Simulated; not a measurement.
# GeH3S (doublet): one geometry, many settings at distance Ge1–S2 = 2.221 Å

What do other methods and options give for GeH3S (doublet) at this geometry, and how long do they take?

Program: an electronic-structure code, Gaussian basis. Level of theory: the settings change from run to run. These are calculated values, not measurements.

17 further runs of the same task are left out: 2 for a mislabelled method, 11 that didn't finish, 4 set aside as unsound or not needed.

### Step 1. The system

The geometry derives from a PBE0/def2-TZVP stationary point (not a proven minimum). One bond is set to the value named and the two fragments are kept rigid. No spin-orbit coupling is included. The filled d shell of Ge may be among the frozen orbitals whatever the setting's name suggests; the logs give the count.

5 atoms, charge 0, spin multiplicity 2.

Atoms are counted from 1 here; the program's logs count them from 0.

Bond lengths: Ge1–S2 2.221 Å, Ge1–H3 1.550 Å, Ge1–H4 1.545 Å, S2–H5 1.343 Å. Angles: S2–Ge1–H3 109.5°, S2–Ge1–H4 104.7°, H3–Ge1–H4 110.8°, Ge1–S2–H5 94.4°.

### Step 2. MP2 on ROHF/STO-3G

The input, in.yaml:

```yaml
crystal:
  periodic: [false, false, false]
  atoms:
    - {symbol: Ge, position_ang: [0.037001, 0.017833, 0.673218]}
    - {symbol: S, position_ang: [-0.045608, -0.074775, -1.544169]}
    - {symbol: H, position_ang: [-0.843760, 1.190730, 1.174562]}
    - {symbol: H, position_ang: [-0.536410, -1.338233, 1.143127]}
    - {symbol: H, position_ang: [0.164516, 1.241117, -1.711278]}
basis:
  gaussian: {orbitals: STO-3G}
magnetization: {spin_polarized: false, initial_magnetization: 1}
hamiltonian: {pseudopotentials: {relativity: scalar}}
correlation: {method: mp2, electrons: valence}
```

Run with:

```
$ dft run in.yaml --threads 1 --pin off --events-out ev --progress --plain --max-ram 2393MiB
```

The log of the run:

```text
Functional definition: HF
  name "HF"
  cite "Fock, Z. Phys. 61, 126 (1930) doi:10.1007/BF01340294"
  parent pbe
  exchange = exact_x
  correlation = 0
312 factors; integrals over basis functions are off by at most 2.4e-5 eV
mean field evaluation 1: about -67055.7970 eV, gradient 1.1e1 eV
mean field evaluation 2: about -67055.8127 eV, gradient 1.1e1 eV
mean field evaluation 4: about -67056.5871 eV, gradient 1.2e0 eV
mean field evaluation 8: about -67056.6004 eV, gradient 6.2e-3 eV
mean field -67056.60040126 eV, -2464.2846121501 hartree, gradient 5.1e-6 eV, S^2 0.750000; 0 other end points of the search recorded, 0 dependent functions left out
mean field evaluation 16: about -67056.6131 eV, gradient 1.9e-1 eV
14 core orbitals not correlated: weight in the atoms' cores, before any rotation towards them, 1.000 or more for the frozen orbitals, at most 0.000 for the correlated occupied ones
reference -67056.60040126 eV, -2464.2846121501 hartree; 12, 11 occupied and 4, 5 virtual orbitals, 312 factors
second order -1.46299847 eV of doubles, -0.00553313 eV of singles
Total energy: -67058.06893286 eV, -2464.3385796909 hartree
Relativity: scalar
```

It took 0.33 s on 1 thread of Arm Neoverse V1, shared host.

### Step 3. NEVPT2(15,9)/STO-3G

in.yaml: that of step 2 with these lines changed.

```diff
@@ -12,2 +12,3 @@
 hamiltonian: {pseudopotentials: {relativity: scalar}}
-correlation: {method: mp2, electrons: valence}
+correlation: {method: sc_nevpt2, electrons: all, active_space: {window: {electrons: 15, orbitals: 9}}}
+output: {forces: true}
```

Same command.

The log of the run:

```text
Functional definition: HF
  name "HF"
  cite "Fock, Z. Phys. 61, 126 (1930) doi:10.1007/BF01340294"
  parent pbe
  exchange = exact_x
  correlation = 0
312 factors; integrals over basis functions are off by at most 2.4e-5 eV
mean field evaluation 1: about -67055.7970 eV, gradient 1.1e1 eV
mean field evaluation 2: about -67055.8127 eV, gradient 1.1e1 eV
mean field evaluation 4: about -67056.5871 eV, gradient 1.2e0 eV
mean field evaluation 8: about -67056.6004 eV, gradient 6.2e-3 eV
mean field -67056.60040126 eV, -2464.2846121501 hartree, gradient 5.1e-6 eV, S^2 0.750000; 0 other end points of the search recorded, 0 dependent functions left out
reference -67056.60040126 eV, -2464.2846121501 hartree; 26, 25 occupied and 4, 5 virtual orbitals, 312 factors
state -67057.18567172 eV, -2464.3061204429 hartree
state -67057.18567172 eV, -2464.3061204429 hartree; corrected -67058.04891291 eV, -2464.3378439714 hartree
state -67057.07797797 eV, -2464.3021627703 hartree
state -67057.07797797 eV, -2464.3021627703 hartree; corrected -67058.11987788 eV, -2464.3404518861 hartree
state -67057.07797797 eV, -2464.3021627703 hartree; corrected -67058.11987788 eV, -2464.3404518861 hartree
WARN: 2 active orbitals are nearly empty or full. The corrections depend on them more than the energy does, and are more stable in an active space without them
the calculation of the forces begins
WARN: the results are in doubt because another end's mean lies 0.108 eV lower, and its corrected mean 0.071 eV higher
WARN: the results are in doubt because close orbitals or states may skew the forces
Total energy: -67058.11987788 eV, -2464.3404518861 hartree
Relativity: scalar
Atom 0 at     0.037001     0.017833     0.673218 Å, force    -1.591534    -0.274198     0.847048 eV/Å
Atom 1 at    -0.045608    -0.074775    -1.544169 Å, force    -0.070671    -0.052097     0.367029 eV/Å
Atom 2 at    -0.843760     1.190730     1.174562 Å, force     1.034717    -1.631134    -0.743663 eV/Å
Atom 3 at    -0.536410    -1.338233     1.143127 Å, force     0.608954     1.816867    -0.503241 eV/Å
Atom 4 at     0.164516     1.241117    -1.711278 Å, force     0.018534     0.140562     0.032827 eV/Å
Dipole moment:     0.076160     0.189236     0.053178 e Å
In doubt: another end's mean lies 0.108 eV lower, and its corrected mean 0.071 eV higher
In doubt: close orbitals or states may skew the forces
```

Wall time 4.1 s (1 thread of Arm Neoverse V1, shared host).

From the report: 324 determinants; active occupations 2.00, 2.00, 2.00, 2.00, 2.00, 1.99, 1.97, 1.01, 0.03. Mind the lines of doubt at the end of the log.

### Step 4. MP2 on UHF/cc-pVDZ

The input, in.yaml:

```yaml
crystal:
  periodic: [false, false, false]
  atoms:
    - {symbol: Ge, position_ang: [0.037001, 0.017833, 0.673218]}
    - {symbol: S, position_ang: [-0.045608, -0.074775, -1.544169]}
    - {symbol: H, position_ang: [-0.843760, 1.190730, 1.174562]}
    - {symbol: H, position_ang: [-0.536410, -1.338233, 1.143127]}
    - {symbol: H, position_ang: [0.164516, 1.241117, -1.711278]}
basis:
  gaussian: {orbitals: cc-pVDZ}
magnetization: {spin_polarized: true, initial_magnetization: 1}
correlation: {method: mp2, electrons: valence}
output: {forces: true}
```

The command is unchanged.

The log of the run:

```text
Functional definition: HF
  name "HF"
  cite "Fock, Z. Phys. 61, 126 (1930) doi:10.1007/BF01340294"
  parent pbe
  exchange = exact_x
  correlation = 0
651 factors; integrals over basis functions are off by at most 9.4e-4 eV
mean field evaluation 1: about -67336.3731 eV, gradient 9.3e0 eV
mean field evaluation 2: about -67336.3768 eV, gradient 9.3e0 eV
mean field evaluation 4: about -67337.3203 eV, gradient 1.4e0 eV
mean field evaluation 8: about -67337.3586 eV, gradient 3.2e-3 eV
mean field -67337.35861249 eV, -2474.6022861081 hartree, gradient 8.6e-6 eV, S^2 0.755858; 0 other end points of the search recorded, 0 dependent functions left out
14 core orbitals not correlated: weight in the atoms' cores, before any rotation towards them, 1.000 or more for the frozen orbitals, at most 0.000 for the correlated occupied ones
reference -67337.35861249 eV, -2474.6022861081 hartree; 12, 11 occupied and 34, 35 virtual orbitals, 651 factors
second order -6.42485706 eV of doubles, -0.00000000 eV of singles
the calculation of the forces begins
Total energy: -67343.78346955 eV, -2474.8383952501 hartree
Atom 0 at     0.037001     0.017833     0.673218 Å, force    -0.194588     0.002783     0.227780 eV/Å
Atom 1 at    -0.045608    -0.074775    -1.544169 Å, force    -0.015771    -0.191035    -0.204713 eV/Å
Atom 2 at    -0.843760     1.190730     1.174562 Å, force     0.094965    -0.099343    -0.001943 eV/Å
Atom 3 at    -0.536410    -1.338233     1.143127 Å, force     0.074476     0.111349    -0.005823 eV/Å
Atom 4 at     0.164516     1.241117    -1.711278 Å, force     0.040917     0.176247    -0.015302 eV/Å
Dipole moment:     0.048068     0.193164     0.159457 e Å
```

Wall time 2.7 s (1 thread of Arm Neoverse V1, shared host).

From the report: ⟨S²⟩ of the determinant 0.756 (pure doublet: 0.75).

### Step 5. BCCD on ROHF/STO-3G

in.yaml: that of step 4 with these lines changed.

```diff
@@ -9,5 +9,5 @@
 basis:
-  gaussian: {orbitals: cc-pVDZ}
-magnetization: {spin_polarized: true, initial_magnetization: 1}
-correlation: {method: mp2, electrons: valence}
-output: {forces: true}
+  gaussian: {orbitals: STO-3G}
+magnetization: {spin_polarized: false, initial_magnetization: 1}
+correlation: {method: bccd, electrons: valence}
+scf: {lower_state_search: light}
```

Same command.

The log of the run:

```text
Functional definition: HF
  name "HF"
  cite "Fock, Z. Phys. 61, 126 (1930) doi:10.1007/BF01340294"
  parent pbe
  exchange = exact_x
  correlation = 0
312 factors; integrals over basis functions are off by at most 2.4e-5 eV
mean field evaluation 1: about -66575.8234 eV, gradient 1.1e1 eV
mean field evaluation 2: about -66575.8390 eV, gradient 1.1e1 eV
mean field evaluation 4: about -66576.6217 eV, gradient 1.2e0 eV
mean field evaluation 8: about -66576.6355 eV, gradient 6.3e-3 eV
mean field evaluation 16: about -66571.6828 eV, gradient 6.1e0 eV
mean field -66576.63551988 eV, -2446.6462280913 hartree, gradient 5.0e-6 eV, S^2 0.750000; 0 other end points of the search recorded, 0 dependent functions left out
mean field evaluation 32: about -66576.6078 eV, gradient 1.1e0 eV
14 core orbitals not correlated: weight in the atoms' cores, before any rotation towards them, 1.000 or more for the frozen orbitals, at most 0.000 for the correlated occupied ones
reference -66576.63551988 eV, -2446.6462280913 hartree; 12, 11 occupied and 4, 5 virtual orbitals, 312 factors
second order -1.45580058 eV of doubles, -0.00551594 eV of singles
cycle   1  -1.88938266 eV  change   -4.3e-1 eV  update   6.4e-2
cycle   2  -2.12822912 eV  change   -2.4e-1 eV  update   2.7e-2
cycle   3  -2.14354231 eV  change   -1.5e-2 eV  update   1.0e-2
cycle   4  -2.13943171 eV  change    4.1e-3 eV  update   5.7e-3
cycle   5  -2.13828335 eV  change    1.1e-3 eV  update   2.1e-3
cycle   6  -2.13788398 eV  change    4.0e-4 eV  update   7.8e-4
cycle   7  -2.13771548 eV  change    1.7e-4 eV  update   3.8e-4
cycle   8  -2.13776948 eV  change   -5.4e-5 eV  update   1.5e-4
cycle   9  -2.13778757 eV  change   -1.8e-5 eV  update   6.7e-5
cycle  10  -2.13775051 eV  change    3.7e-5 eV  update   2.0e-5
cycle  11  -2.13774749 eV  change    3.0e-6 eV  update   8.2e-6
Total energy: -66578.77326737 eV, -2446.7247888626 hartree
```

Wall time 0.51 s (1 thread of Arm Neoverse V1, shared host).

From the report: correlation -2.1377 eV; largest double amplitude 0.06.

### Step 6. HF/STO-3G

in.yaml: that of step 5 with these lines changed.

```diff
@@ -9,5 +9,5 @@
 basis:
-  gaussian: {orbitals: STO-3G}
-magnetization: {spin_polarized: false, initial_magnetization: 1}
-correlation: {method: bccd, electrons: valence}
-scf: {lower_state_search: light}
+  gaussian: {orbitals: STO-3G, fitting: {mean_field: def2-universal-jkfit}}
+magnetization: {spin_polarized: true, initial_magnetization: 1}
+hamiltonian: {xc: hf}
+output: {orbitals: {seedname: orbitals}}
```

Same command.

The log of the run:

```text
Functional definition: HF
  name "HF"
  cite "Fock, Z. Phys. 61, 126 (1930) doi:10.1007/BF01340294"
  parent pbe
  exchange = exact_x
  correlation = 0
448 factors; integrals over basis functions are off by at most 1.6e-2 eV
mean field evaluation 1: about -66575.8438 eV, gradient 7.7e0 eV
mean field evaluation 2: about -66576.5345 eV, gradient 2.1e0 eV
mean field evaluation 4: about -66576.6592 eV, gradient 4.7e-1 eV
mean field -66576.66899822 eV, -2446.6474583975 hartree, gradient 1.5e-5 eV, S^2 0.753505; 0 other end points of the search recorded, 0 dependent functions left out
reference -66576.66899822 eV, -2446.6474583975 hartree; 26, 25 occupied and 4, 5 virtual orbitals, 448 factors
Total energy: -66576.66899822 eV, -2446.6474583975 hartree
```

It took 0.24 s on 1 thread of Arm Neoverse V1, shared host.

From the report: ⟨S²⟩ of the determinant 0.754 (pure doublet: 0.75).

### Step 7. CCSD/cc-pVDZ

in.yaml: that of step 6 with these lines changed.

```diff
@@ -9,5 +9,7 @@
 basis:
-  gaussian: {orbitals: STO-3G, fitting: {mean_field: def2-universal-jkfit}}
-magnetization: {spin_polarized: true, initial_magnetization: 1}
-hamiltonian: {xc: hf}
-output: {orbitals: {seedname: orbitals}}
+  gaussian: {orbitals: cc-pVDZ}
+magnetization: {spin_polarized: false, initial_magnetization: 1}
+hamiltonian: {xc: {name: PBE}}
+correlation: {method: ccsd, electrons: outside_noble_gas}
+accuracy: high
+scf: {lower_state_search: off}
```

Same command.

The log of the run:

```text
Functional definition: PBE
  name "PBE"
  cite "Perdew, Burke & Ernzerhof, Phys. Rev. Lett. 77, 3865 (1996) doi:10.1103/PhysRevLett.77.3865"
  parent pbe
  parameter kappa = 0.804
  parameter beta = 0.06672455060314922
  exchange = pbe_x(kappa = kappa, mu = beta*pi^2/3)
  correlation = pbe_c(beta = beta)
these checks for a lower state are left out or cut short: stability, starts, cluster_reference, orbital_swaps, neighbouring_geometries, increment
1320 factors; integrals over basis functions are off by at most 4.4e-9 eV
mean field evaluation 1: about -67386.8995 eV, gradient 1.5e1 eV
mean field evaluation 2: about -67386.8964 eV, gradient 1.5e1 eV
mean field evaluation 4: about -67387.3626 eV, gradient 7.9e0 eV
mean field evaluation 8: about -67387.6632 eV, gradient 1.0e-1 eV
mean field evaluation 16: about -67387.6633 eV, gradient 7.1e-6 eV
mean field -67387.66329448 eV, -2476.4509490735 hartree, gradient 6.0e-8 eV, S^2 0.750000; 0 other end points of the search recorded, 0 dependent functions left out
19 core orbitals not correlated: weight in the atoms' cores, before any rotation towards them, 0.999 or more for the frozen orbitals, at most 0.000 for the correlated occupied ones
reference -67336.41974160 eV, -2474.5677832390 hartree; 7, 6 occupied and 34, 35 virtual orbitals, 1320 factors
second order -6.31342544 eV of doubles, -0.40073904 eV of singles
cycle   1  -7.19021203 eV  change   -4.8e-1 eV  update   6.4e-2
cycle   2  -7.37801132 eV  change   -1.9e-1 eV  update   2.4e-2
cycle   3  -7.44237617 eV  change   -6.4e-2 eV  update   9.1e-3
cycle   4  -7.44443966 eV  change   -2.1e-3 eV  update   4.2e-3
cycle   5  -7.44548862 eV  change   -1.0e-3 eV  update   2.2e-3
cycle   6  -7.44553255 eV  change   -4.4e-5 eV  update   8.3e-4
cycle   7  -7.44570073 eV  change   -1.7e-4 eV  update   2.5e-4
cycle   8  -7.44575445 eV  change   -5.4e-5 eV  update   9.5e-5
cycle   9  -7.44573774 eV  change    1.7e-5 eV  update   3.7e-5
cycle  10  -7.44573849 eV  change   -7.5e-7 eV  update   1.1e-5
cycle  11  -7.44573990 eV  change   -1.4e-6 eV  update   4.3e-6
cycle  12  -7.44573959 eV  change    3.0e-7 eV  update   1.6e-6
cycle  13  -7.44573917 eV  change    4.3e-7 eV  update   6.4e-7
cycle  14  -7.44573886 eV  change    3.1e-7 eV  update   2.4e-7
cycle  15  -7.44573882 eV  change    3.7e-8 eV  update   9.7e-8
cycle  16  -7.44573879 eV  change    2.5e-8 eV  update   4.6e-8
cycle  17  -7.44573880 eV  change   -2.1e-9 eV  update   2.6e-8
cycle  18  -7.44573880 eV  change    1.4e-9 eV  update   1.9e-8
cycle  19  -7.44573889 eV  change   -1.0e-7 eV  update   7.8e-8
cycle  20  -7.44573889 eV  change    1.8e-9 eV  update   2.3e-8
cycle  21  -7.44573889 eV  change   6.5e-11 eV  update   6.6e-9
cycle  22  -7.44573889 eV  change   7.8e-10 eV  update   2.7e-9
cycle  23  -7.44573889 eV  change   3.9e-10 eV  update   1.1e-9
Total energy: -67343.86548049 eV, -2474.8414090964 hartree
Checks for a lower state left out: stability, starts, cluster_reference, orbital_swaps, neighbouring_geometries, increment
```

Wall time 8 s (1 thread of Arm Neoverse V1, shared host).

From the report: correlation -7.4457 eV; T1 0.027; largest double amplitude 0.04. The orbitals are Kohn-Sham ones, so correlation energy and T1 don't compare with those on Hartree-Fock orbitals.

### Step 8. All runs side by side

Where basis and cores are those of an earlier UCCSDT(Q)/cc-pVDZ run (-67344.4621 eV), and the state is the same kind, the miss against it is given. † marks a result that the program doubts.

```csv
level,correlated,functions,energy (eV),from UCCSDT(Q) (meV),time
MP2 on ROHF/STO-3G (relativity set),valence,30,-67058.0689,,0.33 s
"NEVPT2(15,9)/STO-3G (relativity set) †",all,30,-67058.1199,,4.1 s
MP2 on UHF/cc-pVDZ,valence,60,-67343.7835,,2.7 s
BCCD on ROHF/STO-3G,valence,30,-66578.7733,,0.51 s
HF/STO-3G,,30,-66576.6690,,0.24 s
CCSD/cc-pVDZ (on PBE orbitals),outside noble gas,60,-67343.8655,596.7,8 s
```

### Step 9. What came out

| quantity | value |
| --- | --- |
| runs | 6 |
| quickest | HF/STO-3G, 0.24 s |
| slowest | CCSD/cc-pVDZ (on PBE orbitals), 8 s |

In words: Total energies in different bases, with other cores or another treatment of relativity can't be set against each other. CCSD/cc-pVDZ (on PBE orbitals) took 33 times as long as HF/STO-3G; the jobs differ in more than the method. Cores frozen from Kohn-Sham orbitals shift the total energy.
